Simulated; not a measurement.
**Mg5NiTe6: further runs on a relaxed guess**

This session takes a relaxed cell of Mg5NiTe6 and sets out to see how the gap depends on the level of theory.

Method: DFT PBE, scalar-relativistic, plane waves, PAW, unless a step names another level.

## 1. Starting point

It takes space group P-4m2 (No. 115, tetragonal). Conventional cell: a = 4.609 Å, b = 4.609 Å, c = 18.293 Å, α = 90.00°, β = 90.00°, γ = 90.00°. Around Mg (site symmetry 2mm) lie 4 Te at 2.82 Å. Mg (site symmetry -4m2) is surrounded by 4 Te at 2.82 Å. Ni (site symmetry -4m2) is surrounded by 4 Te at 2.52 Å. Around Te (site symmetry 2mm) lie 4 Mg at 2.82 Å. Te (site symmetry 2mm) has 2 Ni at 2.52 Å and 2 Mg at 2.82 Å in its first shell of neighbours.

As a file:

```cif
data_structure
_symmetry_space_group_name_H-M 'P 1'
_symmetry_Int_Tables_number 1
_cell_length_a 4.6089
_cell_length_b 4.6089
_cell_length_c 18.2929
_cell_angle_alpha 90.000
_cell_angle_beta 90.000
_cell_angle_gamma 90.000
_cell_volume 388.58
loop_
_atom_site_label
_atom_site_type_symbol
_atom_site_fract_x
_atom_site_fract_y
_atom_site_fract_z
_atom_site_occupancy
Mg1 Mg 0.00000 0.00000 0.67758 1
Mg2 Mg 0.50000 0.50000 0.85544 1
Mg3 Mg 0.50000 0.50000 0.14456 1
Mg4 Mg 0.00000 0.00000 0.32242 1
Mg5 Mg 0.50000 0.50000 0.50000 1
Ni1 Ni 0.00000 0.00000 0.00000 1
Te1 Te 0.50000 0.00000 0.76646 1
Te2 Te 0.00000 0.50000 0.94465 1
Te3 Te 0.50000 0.00000 0.05535 1
Te4 Te 0.00000 0.50000 0.23354 1
Te5 Te 0.50000 0.00000 0.41121 1
Te6 Te 0.00000 0.50000 0.58879 1
```

The cell was relaxed beforehand at this level, from a generated guess; it is a trial structure. At a tolerance of 0.05 Å it has space group P-4m2 (No. 115); it has 32.38 Å³/atom, an uncorrected energy of -0.69 eV/atom over the elements and, on its mesh, gap none (metal).

## 2. The same geometry with LDA

input.yaml

```yaml
crystal:
  lattice:
    - [4.6088963, 0.0, 0.0]
    - [0.0, 4.6088963, 0.0]
    - [0.0, 0.0, 18.2929131736]
  atoms:
    - { symbol: Mg, position: [0.0, 0.0, 0.6775799986] }
    - { symbol: Mg, position: [0.5, 0.5, 0.8554407872] }
    - { symbol: Mg, position: [0.5, 0.5, 0.1445592128] }
    - { symbol: Mg, position: [0.0, 0.0, 0.3224200014] }
    - { symbol: Mg, position: [0.5, 0.5, 0.5] }
    - { symbol: Ni, position: [0.0, 0.0, 0.0] }
    - { symbol: Te, position: [0.5, 0.0, 0.7664614324] }
    - { symbol: Te, position: [0.0, 0.5, 0.9446461801] }
    - { symbol: Te, position: [0.5, 0.0, 0.0553538199] }
    - { symbol: Te, position: [0.0, 0.5, 0.2335385676] }
    - { symbol: Te, position: [0.5, 0.0, 0.4112134643] }
    - { symbol: Te, position: [0.0, 0.5, 0.5887865357] }
basis:
  ecutwfc: 420
kpoints:
  mp_grid: { grid: [8, 8, 2] }
  band_path:
    path:
      - [[0.0, 0.0, 0.0], [0.0, 0.5, 0.0], [0.5, 0.5, 0.0], [0.0, 0.0, 0.0], [0.0, 0.0, 0.5], [0.0, 0.5, 0.5], [0.5, 0.5, 0.5], [0.0, 0.0, 0.5]]
      - [[0.0, 0.5, 0.0], [0.0, 0.5, 0.5]]
      - [[0.5, 0.5, 0.0], [0.5, 0.5, 0.5]]
    npoints: 10
hamiltonian:
  xc: lda
scf:
  occupations: { method: gaussian, width: 0.1 }
  n_extra_bands: 30
output:
  forces: true
  stress: true
  eigenvalues: true
  populations: true
  dos: { projected: true, de: 0.02, nscf_kmesh: { grid: [10, 10, 3] } }
  bader: false
```

On the command line:

```sh
$ dft run input.yaml --threads 4 --pin off --max-ram 8192MiB --backend cpu --events-out ev --progress --plain --runs-dir out
```

The log of the run:

```text
Warning: RAYON_NUM_THREADS=4 ignored (pool sized by the plan → 4); use --threads N
scf.n_extra_bands = 30 over 82 filled bands (N_el = 164.0): the run solves 112 bands
Engine: dft, x86_64-unknown-linux-gnu
Pseudopotentials: kind: paw
Pseudopotential: Mg, paw, valence charge 10, recommended cutoff 420 eV (normal), Mg.paw
Pseudopotential: Ni, paw, valence charge 18, recommended cutoff 420 eV (normal), Ni.paw
Pseudopotential: Te, paw, valence charge 16, recommended cutoff 420 eV (normal), Te.paw
Functional definition: SPW92
  exchange = slater_x
  correlation = pw_c
Crystal: 12 atoms, lattice volume = 388.577 Å³
Basis set: ecut = 420 eV, 7589 PW (Γ)
Bands: 112, of which v1, the nominal top of the filled ones, is band 82 counted from 1 (81 counted from 0)
Symmetry: 8 space group operations
Space group: P-4m2 (ITA 115), of the structure as read, at distance tolerance 7.3e-5 Å
k-points: 30 of 128
Non-local potential: Mg, projectors of the file, l = 0: 3, l = 1: 2, l = 2: 1
Non-local potential: Ni, projectors of the file, l = 0: 3, l = 1: 2, l = 2: 3, l = 3: 1
Non-local potential: Te, projectors of the file, l = 0: 2, l = 1: 2, l = 2: 2, l = 3: 2
PAW form: soft (Blöchl's): semilocal exchange-correlation on the pseudo side does not see the compensation charge
PAW frozen core: Mg, regenerated for the run's functional, and the local potential with it (the file was generated under x = pbe(κ = 0.804, μ = 0.2195149727645171), c = pbe(β = 0.06672455060314922))
PAW frozen core: Ni, regenerated for the run's functional, and the local potential with it (the file was generated under x = pbe(κ = 0.804, μ = 0.2195149727645171), c = pbe(β = 0.06672455060314922))
PAW frozen core: Te, regenerated for the run's functional, and the local potential with it (the file was generated under x = pbe(κ = 0.804, μ = 0.2195149727645171), c = pbe(β = 0.06672455060314922))
PAW one-centre angular grid: Mg, 110 points (default); XC on 64 Gauss nodes
PAW one-centre angular grid: Ni, 590 points (default); XC on 64 Gauss nodes
PAW one-centre angular grid: Te, 590 points (default); XC on 64 Gauss nodes
Initial density: superposition of atomic densities (neutral atoms: chi_scale 0, normalization atom), corrected by the library's trained network
Initial wavefunctions: pseudopotential atomic-orbital guess
Functional: x = slater, c = lda
SCF iter   1: F=—  HF=-56252.309435 eV  |F-HF|=—  |Δ(HF+E_count)|=         —  Δρ=6.01e-3  dr2=3.12e-1  ethr=1.77e-3  ⟨swp⟩=6.5  Hψ=13861  notcnv=0  defer=427
preconditioner: auto → LDOS  [metal: Δε(μ)=0.014 eV  Ē_g=9.167 eV  σ=0.100 eV  W_gap=0.08  n_scr=84 (ndim 8)  ℏωp=14.1 eV  f_vac=0.120  D(μ)=2.30/eV (n_scr^D=6)  β→1.0]
SCF iter   2: F=—  HF=-56252.437369 eV  |F-HF|=—  |Δ(HF+E_count)|=   1.28e-1  Δρ=5.50e-3  dr2=1.16e0  ethr=1.90e-4  ⟨swp⟩=2.5  Hψ=6568  notcnv=0  defer=673  recentre
SCF iter   3: F=—  HF=-56252.247929 eV  |F-HF|=—  |Δ(HF+E_count)|=   1.89e-1  Δρ=2.29e-3  dr2=7.61e-2  ethr=1.90e-4  ⟨swp⟩=2.4  Hψ=5380  notcnv=0  defer=501
SCF iter   4: F=—  HF=-56252.233976 eV  |F-HF|=—  |Δ(HF+E_count)|=   1.40e-2  Δρ=6.56e-4  dr2=2.77e-3  ethr=4.64e-5  ⟨swp⟩=1.8  Hψ=3545  notcnv=0  defer=509
SCF iter   5: F=—  HF=-56252.233398 eV  |F-HF|=—  |Δ(HF+E_count)|=   5.79e-4  Δρ=3.38e-4  dr2=4.64e-4  ethr=1.69e-6  ⟨swp⟩=2.0  Hψ=5261  notcnv=0  defer=563
SCF iter   6: F=—  HF=-56252.233365 eV  |F-HF|=—  |Δ(HF+E_count)|=   3.27e-5  Δρ=1.58e-4  dr2=1.19e-4  ethr=2.83e-7  ⟨swp⟩=2.0  Hψ=3155  notcnv=0  defer=563
SCF iter   7: F=—  HF=-56252.233360 eV  |F-HF|=—  |Δ(HF+E_count)|=   4.89e-6  Δρ=9.70e-5  dr2=3.63e-5  ethr=7.28e-8  ⟨swp⟩=2.0  Hψ=3110  notcnv=0  defer=563
SCF iter   8: F=—  HF=-56252.233364 eV  |F-HF|=—  |Δ(HF+E_count)|=   3.42e-6  Δρ=1.46e-5  dr2=1.13e-6  ethr=2.21e-8  ⟨swp⟩=2.0  Hψ=3343  notcnv=0  defer=607
SCF iter   9: F=—  HF=-56252.233363 eV  |F-HF|=—  |Δ(HF+E_count)|=   4.23e-8  Δρ=7.79e-6  dr2=1.62e-7  ethr=6.86e-10  ⟨swp⟩=2.4  Hψ=4251  notcnv=0  defer=607
SCF iter  10: F=-56252.233363 eV  HF=-56252.233363 eV  |F-HF|=7.87e-9  |Δ(HF+E_count)|=   2.53e-9  Δρ=2.37e-6  dr2=1.27e-8  ethr=6.10e-11  ⟨swp⟩=15.8  Hψ=20624  notcnv=0
SCF 1 converged in 10 iterations: F = -56252.233363 eV  dr2 = 1.27e-8
NSCF: frozen V_eff on 93 k-points
NSCF: frozen V_eff on 42 k-points
SCF converged after 10 iterations
Free energy (F): -56252.233363 eV
Harris-Foulkes:  -56252.233363 eV  (|F-HF|=7.87e-9)
Internal energy: -56252.222125 eV  (E = F + TS)
E sigma→0 (E₀):  -56252.227744 eV
Entropy (-TS):   -0.011238 eV (-0.937 meV/atom)
Fermi energy:    5.604220 eV
--- Per-component energies (eV) ---
  E_band       = -4116.938470
  E_kinetic    = 1752.700172
  E_local      = -26155.589507  (includes V_loc(G=0)·N_el)
  E_nonlocal   = -697.775145
  E_hartree    = 12445.512595
  E_xc         = -967.588577
  E_vxc        = -920.815426  (∫ρ·V_xc dr)
  E_paw        = -29991.852541  (= ΣΔE_a)
  E_vpaw       = -2986.473999  (= ΣTr[D̂ρ^β])
  E_aug_tail   = -0.000676  (compensation charges beyond the density's cutoff)
  E_ewald      = -12642.886931
  E_core_change = 5.258484  (= ΣΔE_core)
  E_smearing   = -0.011238  (= −TS)
  E_closure    = 0.000000  (closes the sum)
  Σ components = -56252.233363   (vs F -56252.233363, Δ=0.00e0)
--- Forces (eV/Å), atoms counted from 1 ---
  atom   1  Mg     0.00000000     0.00000000     0.00024645
  atom   2  Mg     0.00000000     0.00000000     0.00456545
  atom   3  Mg     0.00000000     0.00000000    -0.00456545
  atom   4  Mg     0.00000000     0.00000000    -0.00024645
  atom   5  Mg     0.00000000     0.00000000     0.00000000
  atom   6  Ni     0.00000000     0.00000000     0.00000000
  atom   7  Te    -0.00000000     0.00000000     0.00413093
  atom   8  Te    -0.00000000     0.00000000     0.22962148
  atom   9  Te     0.00000000     0.00000000    -0.22962148
  atom  10  Te    -0.00000000     0.00000000    -0.00413093
  atom  11  Te    -0.00000000     0.00000000    -0.00016471
  atom  12  Te    -0.00000000     0.00000000     0.00016471
  max |Σ_I F_I| component: 1.73e-18 eV/Å
--- Stress (GPa, compression-positive) ---
       -2.846339       0.000000      -0.000000
        0.000000      -2.846339       0.000000
       -0.000000       0.000000      -2.420177
  P = ⅓ Tr σ = -2.7043 GPa (-27.043 kbar)
--- Band table (eV; the first three rows and the last of 30) ---
  k-point 0: bands = ["-96.3852", "-69.9353", "-69.9341", "-69.9341", "-69.8579", "-69.8579", "-57.3766", "-57.3766", "-56.9450", "-37.3609", "-37.3603", "-37.3603", "-37.3599", "-37.3599", "-37.3591", "-37.3591", "-37.3590", "-37.3590", "-37.2858", "-37.2858", "-37.2829", "-37.2829", "-37.2822", "-37.2822", "-30.8752", "-30.8747", "-30.8711", "-30.8711", "-30.8376", "-30.8373", "-30.8373", "-30.8322", "-30.8283", "-30.8280", "-30.5295", "-30.5295", "-30.5282", "-30.5282", "-30.5279", "-30.5279", "-30.5227", "-30.5223", "-30.5219", "-30.5219", "-30.5216", "-30.5216", "-30.5212", "-30.5212", "-30.5205", "-30.5205", "-30.5144", "-30.5143", "-30.5143", "-30.5141", "-6.3011", "-5.6385", "-5.5317", "-5.2288", "-5.1443", "-4.9420", "1.5599", "1.7014", "2.0977", "2.4289", "2.4289", "2.7284", "3.3295", "3.3295", "3.3347", "3.4671", "3.4671", "3.7396", "3.7396", "3.9579", "4.0781", "4.0781", "4.0887", "4.3571", "4.3571", "4.6838", "5.6392", "5.9507", "5.9507", "6.7920", "7.2905", "7.5624", "7.8667", "7.9368", "8.1421", "8.2229", "8.7908", "8.9312", "9.0837", "9.3552", "10.0208", "10.0208", "10.3980", "10.6159", "10.6159", "11.1543", "11.1543", "11.7173", "11.7246", "12.2475", "12.2475", "12.3499", "12.7438", "12.9700", "12.9700", "13.1189", "13.1302", "13.4716"]
  k-point 1: bands = ["-96.3852", "-69.9353", "-69.9341", "-69.9341", "-69.8579", "-69.8579", "-57.3766", "-57.3766", "-56.9450", "-37.3609", "-37.3603", "-37.3603", "-37.3599", "-37.3599", "-37.3591", "-37.3591", "-37.3590", "-37.3590", "-37.2858", "-37.2858", "-37.2829", "-37.2829", "-37.2822", "-37.2822", "-30.8752", "-30.8747", "-30.8711", "-30.8711", "-30.8376", "-30.8373", "-30.8373", "-30.8322", "-30.8283", "-30.8280", "-30.5295", "-30.5295", "-30.5282", "-30.5282", "-30.5279", "-30.5279", "-30.5227", "-30.5223", "-30.5219", "-30.5219", "-30.5216", "-30.5216", "-30.5212", "-30.5212", "-30.5205", "-30.5205", "-30.5144", "-30.5144", "-30.5143", "-30.5141", "-6.3008", "-5.6639", "-5.4532", "-5.3445", "-5.0456", "-4.9783", "1.5278", "1.7464", "2.1172", "2.4290", "2.4290", "2.6382", "3.3188", "3.3188", "3.4235", "3.4843", "3.4843", "3.7401", "3.7401", "3.9579", "4.0580", "4.0580", "4.0730", "4.3713", "4.3713", "4.7001", "5.5075", "5.9489", "5.9489", "7.1864", "7.3692", "7.4833", "7.6263", "7.7630", "8.0158", "8.4056", "8.5306", "9.0428", "9.2584", "9.6006", "10.0762", "10.0762", "10.2628", "10.4669", "10.4669", "11.3608", "11.3608", "11.3623", "11.5726", "12.0068", "12.0068", "12.8232", "13.1067", "13.1745", "13.2013", "13.2013", "13.3062", "13.4061"]
  k-point 2: bands = ["-96.3852", "-69.9353", "-69.9341", "-69.9341", "-69.8579", "-69.8579", "-57.3766", "-57.3766", "-56.9450", "-37.3609", "-37.3603", "-37.3603", "-37.3599", "-37.3599", "-37.3592", "-37.3591", "-37.3590", "-37.3590", "-37.2858", "-37.2858", "-37.2829", "-37.2829", "-37.2822", "-37.2821", "-30.8752", "-30.8746", "-30.8712", "-30.8711", "-30.8382", "-30.8374", "-30.8366", "-30.8323", "-30.8282", "-30.8280", "-30.5294", "-30.5294", "-30.5282", "-30.5282", "-30.5280", "-30.5279", "-30.5226", "-30.5223", "-30.5219", "-30.5219", "-30.5216", "-30.5216", "-30.5212", "-30.5212", "-30.5205", "-30.5205", "-30.5144", "-30.5143", "-30.5143", "-30.5141", "-6.2387", "-5.5949", "-5.4954", "-5.2095", "-5.1402", "-4.9575", "1.5974", "1.6442", "1.9475", "2.3886", "2.4611", "2.5821", "2.9125", "3.1953", "3.3067", "3.3618", "3.5015", "3.6411", "3.7378", "3.7465", "4.0134", "4.0871", "4.1601", "4.2533", "4.3576", "4.6959", "5.4362", "5.8833", "5.8971", "7.3212", "7.5156", "7.9149", "8.0794", "8.1367", "8.4149", "8.5329", "8.8504", "8.9393", "9.3948", "9.5938", "9.8886", "10.0816", "10.3796", "10.4874", "10.7445", "10.9921", "11.1124", "11.3250", "11.7633", "11.8428", "12.0218", "12.1657", "12.3825", "12.5602", "13.0461", "13.2710", "13.2725", "13.3650"]
  k-point 29: bands = ["-96.3852", "-69.9353", "-69.9341", "-69.9341", "-69.8579", "-69.8579", "-57.3767", "-57.3767", "-56.9449", "-37.3608", "-37.3604", "-37.3604", "-37.3598", "-37.3598", "-37.3592", "-37.3592", "-37.3591", "-37.3591", "-37.2859", "-37.2859", "-37.2830", "-37.2830", "-37.2821", "-37.2821", "-30.8745", "-30.8741", "-30.8741", "-30.8700", "-30.8399", "-30.8356", "-30.8350", "-30.8350", "-30.8273", "-30.8273", "-30.5286", "-30.5286", "-30.5285", "-30.5285", "-30.5283", "-30.5283", "-30.5225", "-30.5222", "-30.5217", "-30.5217", "-30.5216", "-30.5216", "-30.5214", "-30.5214", "-30.5202", "-30.5202", "-30.5144", "-30.5144", "-30.5140", "-30.5140", "-5.2893", "-5.2893", "-4.9765", "-4.9765", "-4.9716", "-4.9716", "0.5544", "0.9096", "1.5528", "1.5773", "1.7562", "1.9663", "2.3486", "2.4093", "2.8810", "2.9415", "2.9415", "3.1098", "3.1825", "3.2346", "3.2346", "3.3985", "3.3985", "3.6346", "4.2888", "4.2888", "4.3376", "4.5257", "5.0143", "7.6042", "7.6042", "8.0169", "8.0169", "8.3317", "8.3449", "8.6244", "8.9498", "9.8574", "9.8574", "10.2236", "11.0636", "11.0636", "11.2762", "11.3668", "11.4003", "13.0904", "13.2653", "13.2653", "13.5408", "13.7861", "13.8195", "13.8608", "13.9369", "14.1101", "14.3243", "14.4747", "14.7471", "14.9104"]
--- Löwdin populations: 12 sites ---
  site symbol       q [e]
     0     Mg      8.7023
     1     Mg      8.7169
     2     Mg      8.7169
     3     Mg      8.7023
     4     Mg      8.7014
     5     Ni     17.6070
     6     Te     17.1401
     7     Te     16.6289
     8     Te     16.6289
     9     Te     17.1401
    10     Te     17.1509
    11     Te     17.1509
  spilling = 0.006180 (of n_electrons = 164.000000)
```

Run time: 4.3 min. Hardware: 4 threads of Intel Xeon at 2.50GHz (Skylake/Cascade Lake), shared host; peak memory 2.9 GiB.

Per atom:

```csv
atom,Löwdin electrons
Mg1,8.70
Mg2,8.72
Mg3,8.72
Mg4,8.70
Mg5,8.70
Ni6,17.61
Te7,17.14
Te8,16.63
Te9,16.63
Te10,17.14
Te11,17.15
Te12,17.15
```

The Löwdin counts miss 1.01 of the 164 electrons, which the atomic orbitals do not span, so they are no charges.

From bands.tsv, the levels nearest the Fermi level at the path's corners, in eV from the Fermi level:

```tsv
point	band 79	band 80	band 81	band 82	band 83	band 84	band 85	band 86
Γ	-1.25	-0.92	0.04	0.35	0.35	1.19	1.69	1.96
X	-1.24	-1.01	-0.65	-0.37	0.30	2.22	2.24	2.32
M	-1.32	-1.32	-1.27	-1.08	-0.58	1.82	1.82	2.48
Γ	-1.25	-0.92	0.04	0.35	0.35	1.19	1.69	1.96
Z	-1.23	-0.90	-0.10	0.34	0.34	1.58	1.76	1.88
R	-1.23	-0.99	-0.65	-0.37	0.33	1.96	2.06	2.78
A	-1.31	-1.31	-1.27	-1.08	-0.59	2.00	2.00	2.41
Z	-1.23	-0.90	-0.10	0.34	0.34	1.58	1.76	1.88
X	-1.24	-1.01	-0.65	-0.37	0.30	2.22	2.24	2.32
R	-1.23	-0.99	-0.65	-0.37	0.33	1.96	2.06	2.78
M	-1.32	-1.32	-1.27	-1.08	-0.58	1.82	1.82	2.48
A	-1.31	-1.31	-1.27	-1.08	-0.59	2.00	2.00	2.41
```

States per cell in windows of 1 eV, from dos.tsv and pdos.tsv (zero at the Fermi level):

```csv
from,to,total,Mg 3s,Ni 3d,Te 5p
-5,-4,3.95,0.51,0.17,2.88
-4,-3,10.22,1.69,0.93,7.22
-3,-2,12.02,0.32,1.43,9.86
-2,-1,13.62,0.11,3.96,9.08
-1,0,4.18,0.05,2.41,1.46
0,1,1.98,0.05,0.77,0.99
1,2,0.30,0.10,0.00,0.03
2,3,8.34,2.40,0.04,1.10
3,4,8.23,1.68,0.05,1.04
4,5,11.11,0.81,0.04,0.67
5,6,10.00,0.49,0.02,0.44
```

A further 120 or so states lie below the table's range.

## 3. Comparison of the levels of theory

```csv
level,gap (eV),pressure (GPa),CPU time,against the first
PBE,0.00,0.0,17 min,× 1
LDA,0.00,-2.7,16 min,× 0.97
```

All at the geometry relaxed with the first.

## 4. What came out

| quantity | value |
| --- | --- |
| gap (LDA) | none (metal) |
| states at the Fermi level (LDA) | 2.39 per eV per cell |

**Reading.** All levels find a metal. At this fixed cell LDA gives -2.7 GPa, so it would relax to a smaller volume. These runs have no spin-orbit coupling; with Te it would split and shift bands. Spin polarisation is off in the runs that give these values; a magnetic solution could lie lower.
